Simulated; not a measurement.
Working through a frozen displacement of one atom of ZrCd, space group P4/nmm

Program: an electronic-structure code through its Python package.

The cells in order, each with its output:

**Cell 1**
```python
from dataclasses import dataclass

import dft as az
import numpy as np
from pymatgen.core import Lattice, Structure
from pymatgen.io.ase import AseAtomsAdaptor


@dataclass
class Settings:
    smearing_width: float = 0.1
    kgrid: tuple[int, ...] = (7, 7, 3)
    cutoff_ev: int = 510
```

**Cell 2**
```python
opts = Settings()
```

**Cell 3**
```python
pmg_structure = Structure(
    Lattice([(3.10284638, 0.0, 0.0), (0.0, 3.10284638, 0.0), (0.0, 0.0, 9.07331635)]),
    ["Zr", "Zr", "Cd", "Cd"],
    [
        (0.0, 0.5, 0.87354415),
        (0.5, 0.0, 0.12645585),
        (0.0, 0.5, 0.38116583),
        (0.5, 0.0, 0.61883417),
    ],
)
xtal = az.Crystal.from_ase(AseAtomsAdaptor.get_atoms(pmg_structure))
```

**Cell 4**
```python
len(xtal.resolved().sites)
```
Output:
```text
4
```

**Cell 5**
```python
inverse = np.linalg.inv(np.array(xtal.lattice.vectors))
home = np.array(xtal.sites[3].position)
values = np.linspace(-0.02, 0.02, 5)
energies, pulls = [], []
for shift in values:
    moved = xtal.move(3, to=home + shift * inverse[2])
    calculation = (
        moved.calculation()
        .occupations(az.OccupationsMethod.FERMI_DIRAC, width=opts.smearing_width)
        .functional(az.Functional.PBESOL)
        .kpoints(*opts.kgrid, center="gamma")
        .basis(opts.cutoff_ev)
        .forces()
    )
    summary = calculation.run().report
    energies.append(summary["free_energy_ev"])
    pulls.append(summary["forces_ev_ang"][3][2])

# the force is minus the slope of the free energy
print("shift (A)   dE (eV)   force along z (eV/A)")
for shift, e, f in zip(values, energies, pulls):
    print(f"{shift:8.3f} {e - energies[2]:10.5f} {f:12.4f}")
print(f"stiffness from energies {2 * np.polyfit(values, energies, 2)[0]:.3f}, from forces {-np.polyfit(values, pulls, 1)[0]:.3f} eV/A^2")
```
Output:
```text
shift (A)   dE (eV)   force along z (eV/A)
  -0.020    0.00208       0.1461
  -0.010    0.00083       0.1038
   0.000    0.00000       0.0613
   0.010   -0.00040       0.0189
   0.020   -0.00038      -0.0237
stiffness from energies 4.245, from forces 4.246 eV/A^2
```

The curvature of the energy gives 4.245 eV/Å² and the slope of the force 4.246 eV/Å², a positive curvature.

For a metal this k-point mesh is coarse: on a finer one energies can move by several to tens of meV an atom and pressures by half a GPa or more, differences at one mesh by less. In a metal a curvature from energy changes of a few meV or less hangs on mesh and smearing, in size and even in sign. The structure comes from a database of computed cells and needn't be a stable or known phase. All periodic images of the atom move with it, so the curvature is one diagonal element of the zone-centre force constants and no normal mode; a positive value doesn't exclude soft modes in which several atoms move. It ran for 25 s on 1 thread of Arm Neoverse V2, with other jobs on the host, peak memory 0.52 GiB.
